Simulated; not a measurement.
# YMnO3 (P6_3/mmc): seeking the equilibrium cell, part 2 of 4

Aim: the volume at which the pressure of YMnO3 (P6_3/mmc) vanishes.

DFT r²SCAN, scalar-relativistic, plane waves, PAW. Earlier steps stand in the parts before.

## (3) Another level, run 2

Contents of input.yaml:

```yaml
crystal:
  lattice:
    - [3.6062346568, 0.0, 0.0]
    - [-1.8031173284, 3.1230908248, 0.0]
    - [0.0, 0.0, 11.3046222028]
  atoms:
    - { symbol: "Y", position: [0.0, 0.0, 0.0] }
    - { symbol: "Y", position: [0.0, 0.0, 0.5] }
    - { symbol: Mn, position: [0.3333333333, 0.6666666667, 0.25], spin: 4.0 }
    - { symbol: Mn, position: [0.6666666667, 0.3333333333, 0.75], spin: 4.0 }
    - { symbol: O, position: [0.0, 0.0, 0.25] }
    - { symbol: O, position: [0.0, 0.0, 0.75] }
    - { symbol: O, position: [0.3333333333, 0.6666666667, 0.084404351] }
    - { symbol: O, position: [0.6666666667, 0.3333333333, 0.584404351] }
    - { symbol: O, position: [0.3333333333, 0.6666666667, 0.415595649] }
    - { symbol: O, position: [0.6666666667, 0.3333333333, 0.915595649] }
basis:
  ecutwfc: 500
  ecutrho_ratio: 4
kpoints:
  mp_grid: { grid: [8, 8, 2] }
hamiltonian:
  xc: r2scan
scf:
  occupations: { method: gaussian, width: 0.05 }
output:
  forces: true
  stress: true
  eigenvalues: true
  populations: true
magnetization:
  spin_polarized: true
relax:
  f_tol: 0.02
  max_steps: 40
  cell: { stress_tol: 0.2, fix: [volume] }
```

The run is started by

```
> dft run input.yaml --threads 4 --pin off --max-ram 10240MiB --backend cpu --events-out ev --progress --plain --runs-dir out
```

Output:

```text
Warning: RAYON_NUM_THREADS=4 ignored (pool sized by the plan → 4); use --threads N
Engine: dft, aarch64-unknown-linux-gnu
Pseudopotentials: kind: paw
Pseudopotential: Y, paw, valence charge 11, recommended cutoff 500 eV (meta_gga), Y.paw
Pseudopotential: Mn, paw, valence charge 15, recommended cutoff 500 eV (meta_gga), Mn.paw
Pseudopotential: O, paw, valence charge 6, recommended cutoff 500 eV (meta_gga), O.paw
Functional definition: r2SCAN
  parameter k0 = 0.174
  parameter k1 = 0.065
  parameter a1 = 4.9479
  exchange = r2scan_x(k0 = k0, k1 = k1, a1 = a1)
  correlation = r2scan_c
Crystal: 10 atoms, lattice volume = 127.319 Å³
Basis set: ecut = 500 eV, 3281 PW (Γ), exchange–correlation on 108×108×360 points (64 copies of the dense FFT grid, shifted against one another)
Bands: 58, of which v1, the nominal top of the filled ones, is band 44 counted from 1 (43 counted from 0)
Symmetry: 24 space group operations
Space group: P63/mmc (ITA 194), of the structure as read, at distance tolerance 5.0e-5 Å
Magnetic group: BNS 194.263 (UNI 1493), of the structure as read, at distance tolerance 5.0e-5 Å
k-points: 20 of 128
Non-local potential: Y, projectors of the file, l = 0: 3, l = 1: 2, l = 2: 2, l = 3: 1
Non-local potential: Mn, projectors of the file, l = 0: 3, l = 1: 2, l = 2: 3, l = 3: 1
Non-local potential: O, projectors of the file, l = 0: 2, l = 1: 2, l = 2: 1
PAW form: soft (Blöchl's): semilocal exchange-correlation on the pseudo side does not see the compensation charge
PAW frozen core: Y, regenerated for the run's functional (the file was generated under x = pbe(κ = 0.804, μ = 0.2195149727645171), c = pbe(β = 0.06672455060314922))
PAW frozen core: Mn, regenerated for the run's functional (the file was generated under x = pbe(κ = 0.804, μ = 0.2195149727645171), c = pbe(β = 0.06672455060314922))
PAW frozen core: O, regenerated for the run's functional (the file was generated under x = pbe(κ = 0.804, μ = 0.2195149727645171), c = pbe(β = 0.06672455060314922))
PAW one-centre angular grid: Y, 590 points (default); XC on 160 Gauss nodes
PAW one-centre angular grid: Mn, 590 points (default); XC on 160 Gauss nodes
PAW one-centre angular grid: O, 302 points (default); XC on 160 Gauss nodes
Initial density: superposition of atomic densities (chi_scale 0.1, normalization cell, long waves kept (reshape's long-wave potential 0.01 eV rms))
Starting moments: Σ|m| = 8 μB on 2 of 10 sites
Initial wavefunctions: pseudopotential atomic-orbital guess
Functional: x = r2scan, c = r2scan; τ floored in thin density (d = 2e-4 eV/Å³)
SCF iter   1: F=—  HF=-18953.264425 eV  |F-HF|=—  |Δ(HF+E_count)|=         —  Δρ=6.62e-2 (↑6.62e-2 ↓3.00e-2)  dr2=8.17e0  dr2_τ=1.34e-1  dr2_m=9.35e-1  M=8.000 μB ∫|m|=8.419 μB  β_m=1.00  ethr=3.10e-3  ⟨swp⟩=5.8  Hψ=7464  notcnv=0  defer=19
Mixer restart at iter 1: flushing history
preconditioner: auto → Kerker (q_TF=auto, 2.565 Å⁻¹)  [metal: Δε(μ)=0.019 eV  Ē_g=14.017 eV  σ=0.050 eV  W_gap=0.21  n_scr=38 (ndim 8)  ℏωp=27.1 eV  f_vac=0.000  D(μ)=1.02/eV (n_scr^D=4)]
spin=Collinear: Kerker preconditioning applied to the charge; magnetization (m = ρ↑ − ρ↓) channel mixes plain (no charge-response kernel on spin).
SCF iter   2: F=—  HF=-18952.884521 eV  |F-HF|=—  |Δ(HF+E_count)|=   3.80e-1  Δρ=2.67e-2 (↑2.43e-2 ↓2.67e-2)  dr2=3.10e0  dr2_τ=4.62e-2  dr2_m=3.27e-2  M=8.000 μB ∫|m|=8.367 μB  β_m=1.00  ethr=3.10e-3  ⟨swp⟩=2.7  Hψ=4538  notcnv=0  defer=214  κ⁻¹=1.0e0(r=1)
SCF iter   3: F=—  HF=-18953.221439 eV  |F-HF|=—  |Δ(HF+E_count)|=   3.37e-1  Δρ=1.54e-2 (↑1.47e-2 ↓1.54e-2)  dr2=1.26e0  dr2_τ=1.24e-2  dr2_m=2.96e-3  M=8.000 μB ∫|m|=8.316 μB  β_m=1.00  ethr=3.10e-3  ⟨swp⟩=2.0  Hψ=2838  notcnv=0  defer=215  κ⁻¹=1.0e-1(r=2)
SCF iter   4: F=—  HF=-18953.412391 eV  |F-HF|=—  |Δ(HF+E_count)|=   1.91e-1  Δρ=8.56e-3 (↑8.02e-3 ↓8.56e-3)  dr2=4.39e-1  dr2_τ=3.84e-3  dr2_m=1.30e-3  M=8.000 μB ∫|m|=8.294 μB  β_m=1.00  ethr=1.44e-3  ⟨swp⟩=2.3  Hψ=4022  notcnv=0  defer=214  κ⁻¹=1.3e-2(r=3)
SCF iter   5: F=—  HF=-18953.408499 eV  |F-HF|=—  |Δ(HF+E_count)|=   3.89e-3  Δρ=4.33e-3 (↑4.22e-3 ↓4.33e-3)  dr2=9.70e-2  dr2_τ=1.29e-3  dr2_m=4.01e-4  M=8.000 μB ∫|m|=8.288 μB  β_m=1.00  ethr=4.99e-4  ⟨swp⟩=2.4  Hψ=4364  notcnv=0  defer=225  κ⁻¹=1.0e-3(r=4)
SCF iter   6: F=—  HF=-18953.441034 eV  |F-HF|=—  |Δ(HF+E_count)|=         —  Δρ=2.11e-3 (↑2.11e-3 ↓2.11e-3)  dr2=3.28e-2  dr2_τ=3.56e-4  dr2_m=1.06e-4  M=8.000 μB ∫|m|=8.281 μB  β_m=1.00  ethr=1.10e-4  ⟨swp⟩=2.0  Hψ=3633  notcnv=0  defer=225  κ⁻¹=1.0e-3(r=4)
SCF iter   7: F=—  HF=-18953.441673 eV  |F-HF|=—  |Δ(HF+E_count)|=   6.38e-4  Δρ=1.65e-3 (↑1.63e-3 ↓1.65e-3)  dr2=1.85e-2  dr2_τ=1.87e-4  dr2_m=3.10e-5  M=8.000 μB ∫|m|=8.279 μB  β_m=1.00  ethr=3.72e-5  ⟨swp⟩=1.5  Hψ=2384  notcnv=0  defer=225  κ⁻¹=3.9e-4(r=5)
SCF iter   8: F=—  HF=-18953.440162 eV  |F-HF|=—  |Δ(HF+E_count)|=   1.51e-3  Δρ=1.06e-3 (↑1.06e-3 ↓1.03e-3)  dr2=5.06e-3  dr2_τ=8.17e-5  dr2_m=8.87e-6  M=8.000 μB ∫|m|=8.279 μB  β_m=1.00  ethr=2.10e-5  ⟨swp⟩=2.4  Hψ=3815  notcnv=0  defer=225  κ⁻¹=4.8e-5(r=6)
SCF iter   9: F=—  HF=-18953.442484 eV  |F-HF|=—  |Δ(HF+E_count)|=   2.32e-3  Δρ=5.12e-4 (↑5.12e-4 ↓5.05e-4)  dr2=1.66e-3  dr2_τ=1.49e-5  dr2_m=4.55e-6  M=8.000 μB ∫|m|=8.282 μB  β_m=1.00  ethr=5.75e-6  ⟨swp⟩=2.5  Hψ=4341  notcnv=0  defer=225  κ⁻¹=7.7e-6(r=7)
SCF iter  10: F=—  HF=-18953.442216 eV  |F-HF|=—  |Δ(HF+E_count)|=   2.68e-4  Δρ=2.35e-4 (↑2.35e-4 ↓2.32e-4)  dr2=2.37e-4  dr2_τ=4.29e-6  dr2_m=2.35e-6  M=8.000 μB ∫|m|=8.281 μB  β_m=1.00  ethr=1.88e-6  ⟨swp⟩=2.0  Hψ=3610  notcnv=0  defer=225  κ⁻¹=2.7e-6(r=8)
SCF iter  11: F=—  HF=-18953.442207 eV  |F-HF|=—  |Δ(HF+E_count)|=   8.81e-6  Δρ=2.09e-4 (↑2.02e-4 ↓2.09e-4)  dr2=1.36e-4  dr2_τ=2.81e-6  dr2_m=9.38e-8  M=8.000 μB ∫|m|=8.281 μB  β_m=1.00  ethr=2.69e-7  ⟨swp⟩=1.0  Hψ=2370  notcnv=0  defer=225  κ⁻¹=9.4e-6(r=8)
SCF iter  12: F=—  HF=-18953.442386 eV  |F-HF|=—  |Δ(HF+E_count)|=   1.79e-4  Δρ=9.99e-5 (↑9.99e-5 ↓7.70e-5)  dr2=3.45e-5  dr2_τ=4.39e-7  dr2_m=1.23e-6  M=8.000 μB ∫|m|=8.282 μB  β_m=1.00  ethr=1.54e-7  ⟨swp⟩=2.0  Hψ=4153  notcnv=0  defer=225  κ⁻¹=4.0e-6(r=8)
SCF iter  13: F=—  HF=-18953.442391 eV  |F-HF|=—  |Δ(HF+E_count)|=   5.40e-6  Δρ=6.36e-5 (↑6.36e-5 ↓6.07e-5)  dr2=1.73e-5  dr2_τ=2.07e-7  dr2_m=8.43e-8  M=8.000 μB ∫|m|=8.282 μB  β_m=1.00  ethr=3.93e-8  ⟨swp⟩=1.6  Hψ=3189  notcnv=0  defer=225  κ⁻¹=5.0e-6(r=8)
SCF iter  14: F=—  HF=-18953.442391 eV  |F-HF|=—  |Δ(HF+E_count)|=   2.69e-7  Δρ=3.07e-5 (↑3.07e-5 ↓2.86e-5)  dr2=2.65e-6  dr2_τ=5.04e-8  dr2_m=1.23e-7  M=8.000 μB ∫|m|=8.281 μB  β_m=1.00  ethr=1.97e-8  ⟨swp⟩=2.5  Hψ=3988  notcnv=0  defer=225  κ⁻¹=5.3e-5(r=8)
SCF iter  15: F=—  HF=-18953.442394 eV  |F-HF|=—  |Δ(HF+E_count)|=   3.02e-6  Δρ=1.66e-5 (↑1.66e-5 ↓1.33e-5)  dr2=5.46e-7  dr2_τ=1.33e-8  dr2_m=9.22e-9  M=8.000 μB ∫|m|=8.282 μB  β_m=1.00  ethr=3.01e-9  ⟨swp⟩=2.0  Hψ=4010  notcnv=0  defer=225  κ⁻¹=2.5e-5(r=8)
SCF iter  16: F=—  HF=-18953.442395 eV  |F-HF|=—  |Δ(HF+E_count)|=   4.55e-7  Δρ=1.04e-5 (↑9.52e-6 ↓1.04e-5)  dr2=2.72e-7  dr2_τ=6.66e-9  dr2_m=9.38e-10  M=8.000 μB ∫|m|=8.282 μB  β_m=1.00  ethr=6.20e-10  ⟨swp⟩=2.2  Hψ=3636  notcnv=0  defer=225  κ⁻¹=9.3e-6(r=8)
SCF iter  17: F=—  HF=-18953.442395 eV  |F-HF|=—  |Δ(HF+E_count)|=   2.61e-7  Δρ=2.93e-6 (↑2.93e-6 ↓2.88e-6)  dr2=2.92e-8  dr2_τ=6.15e-10  dr2_m=5.91e-10  M=8.000 μB ∫|m|=8.282 μB  β_m=1.00  ethr=3.09e-10  ⟨swp⟩=2.0  Hψ=4082  notcnv=0  defer=225  κ⁻¹=5.4e-6(r=8)
SCF iter  18: F=-18953.442395 eV  HF=-18953.442395 eV  |F-HF|=1.14e-8  |Δ(HF+E_count)|=   1.93e-9  Δρ=2.06e-6 (↑1.94e-6 ↓2.06e-6)  dr2=1.24e-8  dr2_τ=3.69e-10  dr2_m=5.26e-11  M=8.000 μB ∫|m|=8.282 μB  ethr=3.31e-11  ⟨swp⟩=9.1  Hψ=9261  notcnv=0
SCF 1 converged in 18 iterations: F = -18953.442395 eV  dr2 = 1.24e-8
relax step   1: F+E_penalty+E_count = -18953.44239491 eV  Δ(F+E_penalty+E_count) = +0.000e0 eV  max|allowed force component| = 1.090e-1 eV/Å  Δτ_max = 0.0000 Å  P = -3.162 GPa  Ω = 127.319 Å³  fix = [volume]  reactions: volume -3.162 GPa  (18 SCF iters, dr2 threshold 1.00e-7 eV, accepted)
[... 17 lines left out ...]
relax step   2: F+E_penalty+E_count = -18953.44314901 eV  Δ(F+E_penalty+E_count) = -7.541e-4 eV  max|allowed force component| = 7.874e-3 eV/Å  Δτ_max = 0.0050 Å  P = -3.116 GPa  Ω = 127.319 Å³  energy of the carried Pulay correction = +6.138e-17 eV  fix = [volume]  reactions: volume -3.116 GPa  (10 SCF iters, dr2 threshold 7.43e-7 eV, accepted)
[... 13 lines left out ...]
relax step   3: F+E_penalty+E_count = -18953.44312555 eV  Δ(F+E_penalty+E_count) = +2.347e-5 eV  max|allowed force component| = 7.847e-3 eV/Å  Δτ_max = 0.0000 Å  P = -3.116 GPa  Ω = 127.319 Å³  fix = [volume]  reactions: volume -3.116 GPa  stress off target by 1.79e-1 GPa on what of the cell is left free  SCF on the basis re-selected at this cell (its energy is not comparable with the rows above)  (8 SCF iters)
basis re-selected at this cell: Δ(F+E_penalty+E_count) = +2.347e-5 eV, ΔP = +0.000 GPa vs the last step (what re-selecting the basis moved, of the pressure what is left beyond the Pulay correction that the steps carried, after the strain that the cell walked since its last selection, with what the two solves' SCF thresholds leave and, on support functions, any second-order correction that the steps lacked; it is no measure of the basis error at this ecutwfc). This SCF's stress stands 1.79e-1 GPa from its target on what of the cell is left free (relax.cell.stress_tol is 2.00e-1 GPa) and its largest allowed force component is 7.85e-3 eV/Å (relax.f_tol is 2.00e-2 eV/Å): within both
an SCF from antiferromagnetic starting moments (0.00, 0.00, -4.00, 4.00, 0.00, 0.00, 0.00, 0.00, 0.00, 0.00 Bohr magnetons, atom by atom) was not made, so that it is not known whether that order lies lower: the deck asks for what bars it, or types moments that do (magnetization.spin_polarized, in the input reference, names some of the keys), or the run goes by scf.lower_state_search: light, the default, which as a rule tries one only behind a close that has lost an order of both signs, or on which an open d or half-filled 4f shell of a PAW file has lost a moment that was set nearer to Hund's than to what is left; or, under a Hubbard U, one that names an f shell that the input leaves bare beside given moments, or a larger moment for a shell of low spin that is given one. standard, with a start from the atoms, tries one behind each close (in a relaxation, ahead of its steps or at their end). To set out from that order, type those moments (crystal.atoms[].spin; where shells were raised to Hund's moment, beside crystal.symmetry.detect: false) under scf.lower_state_search: light. The bands of the close that named these starting moments, or of the one ahead of a search that led to it (under cold or Methfessel-Paxton smearing those of the Gaussian ahead of it) read a cost of -0.31 meV for the turn to them, carried on from a small turn (-0.31 by the pairs of d shells alone)
SCF converged after 8 iterations
Stability not checked: this state was not tested for a lower state beside it, because the mixer in use, unlike msr1, does not test its closes by its own steps (another_mixer; see scf.mixing.algorithm and scf.lower_state_search)
Magnetization: 8.0000 μB (48.0000 up, 40.0000 down)
Absolute magnetization: 8.2917 μB (∫|ρ↑−ρ↓|, with the PAW one-centre terms)
Spin contamination: 0.1049 ħ² per cell (⟨S²⟩ above its minimum at these occupations)
Per-site moments (μB) at R_I (Å): [(0.009359447936472393, 0.9453069134485375), (0.009359447936472481, 0.9453069134485375), (3.2568024641668876, 0.771160911217645), (3.2568024641668885, 0.771160911217645), (0.04372305573974246, 0.8582702755891142), (0.04372305573974325, 0.8582702755891142), (0.013629161114071418, 0.7711609112176452), (0.013629161114070948, 0.771160911217645), (0.013629161114071841, 0.771160911217645), (0.013629161114072206, 0.771160911217645)]
Free energy (F): -18953.443126 eV
Harris-Foulkes:  -18953.443126 eV  (|F-HF|=2.91e-11)
Internal energy: -18953.442348 eV  (E = F + TS)
E sigma→0 (E₀):  -18953.442737 eV
Entropy (-TS):   -0.000778 eV (-0.078 meV/atom)
Fermi energy:    10.381911 eV
--- Per-component energies (eV) ---
  E_band       = -868.490004
  E_kinetic    = 2265.290489
  E_local      = -7825.268879  (includes V_loc(G=0)·N_el)
  E_nonlocal   = 876.758078
  E_hartree    = 3040.001007
  E_xc         = -997.670593
  E_vxc        = -1403.050403  (∫ρ·V_xc dr)
  E_paw        = -9265.235083  (= ΣΔE_a)
  E_vpaw       = -949.202316  (= ΣTr[D̂ρ^β])
  E_aug_tail   = 0.006086  (compensation charges beyond the density's cutoff)
  E_vtau       = 86.974485  (kinetic-family band-sum trace: ∫τ·v_τ [+ j·A + Jᵃ·Aᵃ] dr)
  E_ewald      = -7046.257816
  E_core_change = -1.065639  (= ΣΔE_core)
  E_smearing   = -0.000778  (= −TS)
  E_closure    = 0.000000  (closes the sum)
  Σ components = -18953.443126   (vs F -18953.443126, Δ=0.00e0)
--- Forces (eV/Å), atoms counted from 1 ---
  atom   1  Y     -0.00000000     0.00000000     0.00000000
  atom   2  Y     -0.00000000     0.00000000     0.00000000
  atom   3  Mn    -0.00000000    -0.00000000     0.00000000
  atom   4  Mn     0.00000000     0.00000000    -0.00000000
  atom   5  O     -0.00000000     0.00000000    -0.00000000
  atom   6  O      0.00000000    -0.00000000     0.00000000
  atom   7  O      0.00000000     0.00000000     0.00784710
  atom   8  O      0.00000000     0.00000000     0.00784710
  atom   9  O      0.00000000     0.00000000    -0.00784710
  atom  10  O      0.00000000     0.00000000    -0.00784710
  max |Σ_I F_I| component: 2.83e-17 eV/Å
--- Stress (GPa, compression-positive) ---
       -3.026482       0.000000      -0.000000
        0.000000      -3.026482      -0.000000
       -0.000000      -0.000000      -3.295644
  P = ⅓ Tr σ = -3.1162 GPa (-31.162 kbar)
--- Band table (eV; the first three rows and the last of 40) ---
  k-point 0 ↑: bands = ["-75.0670", "-75.0670", "-42.5489", "-42.5489", "-42.5489", "-42.5489", "-42.4543", "-42.4543", "-32.7478", "-32.7475", "-12.7022", "-12.6180", "-11.8954", "-11.8954", "-11.8954", "-11.8954", "-9.7329", "-9.2578", "-8.8835", "-8.6347", "-8.1601", "-8.0032", "3.7318", "4.5974", "4.5974", "4.6716", "4.6716", "4.6730", "4.6730", "4.7202", "4.9680", "5.3731", "5.3731", "5.7306", "5.7306", "5.8893", "7.3905", "7.3905", "7.3960", "7.6316", "7.6316", "8.2253", "8.8178", "8.8178", "9.7458", "9.8487", "10.3544", "10.3544", "10.4062", "10.4062", "13.9127", "14.9183", "14.9183", "15.0590", "15.0590", "15.7188", "16.0876", "16.5401"]
[... 3 lines left out ...]
--- Relaxed structure (2 steps of the walk, 2 accepted, 1 SCFs on fresh bases) ---
  F+E_penalty+E_count = -18953.44312555 eV   max|allowed force component| = 7.847e-3 eV/Å   (the final SCF, on the basis selected at the relaxed cell)
  cell:  # Å, volume = 127.3194 Å³
    - [3.6038005429005775, 0.0, 0.0]
    - [-1.8019002714502887, 3.1209828203240515, 0.0]
    - [0.0, 0.0, 11.319898315080177]
  atoms:
    - { symbol: Y, position: [3.667828191960724e-35, 3.5972669296239065e-35, 0.0] }
    - { symbol: Y, position: [4.300973281344145e-35, 3.0833716539633486e-35, 0.5] }
    - { symbol: Mn, position: [0.3333333333333333, 0.6666666666666666, 0.25] }
    - { symbol: Mn, position: [0.6666666666666666, 0.3333333333333333, 0.7499999999999999] }
    - { symbol: O, position: [2.924491730602534e-35, 1.2205012796938255e-35, 0.25] }
    - { symbol: O, position: [3.1998873788173646e-35, 5.331663484978289e-35, 0.7499999999999999] }
    - { symbol: O, position: [0.3333333333333333, 0.6666666666666666, 0.0848500185376427] }
    - { symbol: O, position: [0.6666666666666666, 0.3333333333333333, 0.5848500185376426] }
    - { symbol: O, position: [0.3333333333333333, 0.6666666666666666, 0.41514998146235726] }
    - { symbol: O, position: [0.6666666666666666, 0.3333333333333333, 0.9151499814623572] }
--- Löwdin populations: 10 sites ---
  site symbol       q [e]    m [muB]
     0      Y      9.7985     0.0209
     1      Y      9.7985     0.0209
     2     Mn     13.5570     3.8154
     3     Mn     13.5570     3.8154
     4      O      6.9293     0.0911
     5      O      6.9293     0.0911
     6      O      6.7608     0.0189
     7      O      6.7608     0.0189
     8      O      6.7608     0.0189
     9      O      6.7608     0.0189
  spilling = 0.004401 (of n_electrons = 88.000000)
```

Run time: 49 s. Hardware: 4 threads of Arm Neoverse V1, shared host; peak memory 1 GiB.

The steps of the relaxation:

```tsv
step	energy from step 1 (meV/atom)	largest force component (eV/Å)	pressure (GPa)	volume (Å³/atom)
1	0.0	0.109	-3.16	12.732
2	-0.1	0.008	-3.12	12.732
3	-0.1	0.008	-3.12	12.732
```

Step 1 is the start. Step 3 repeats the geometry before it on a plane-wave basis chosen anew for the final cell, which leaves the energy as it was. The run keeps the 24 symmetry operations that it found, so it can't reach a distortion that breaks them.

Read off: volume 12.732 Å³/atom, pressure -3.12 GPa, a metal on this mesh, moments in the atoms' spheres Mn 3.26 μB.

(Part 2 of 4 ends here.)
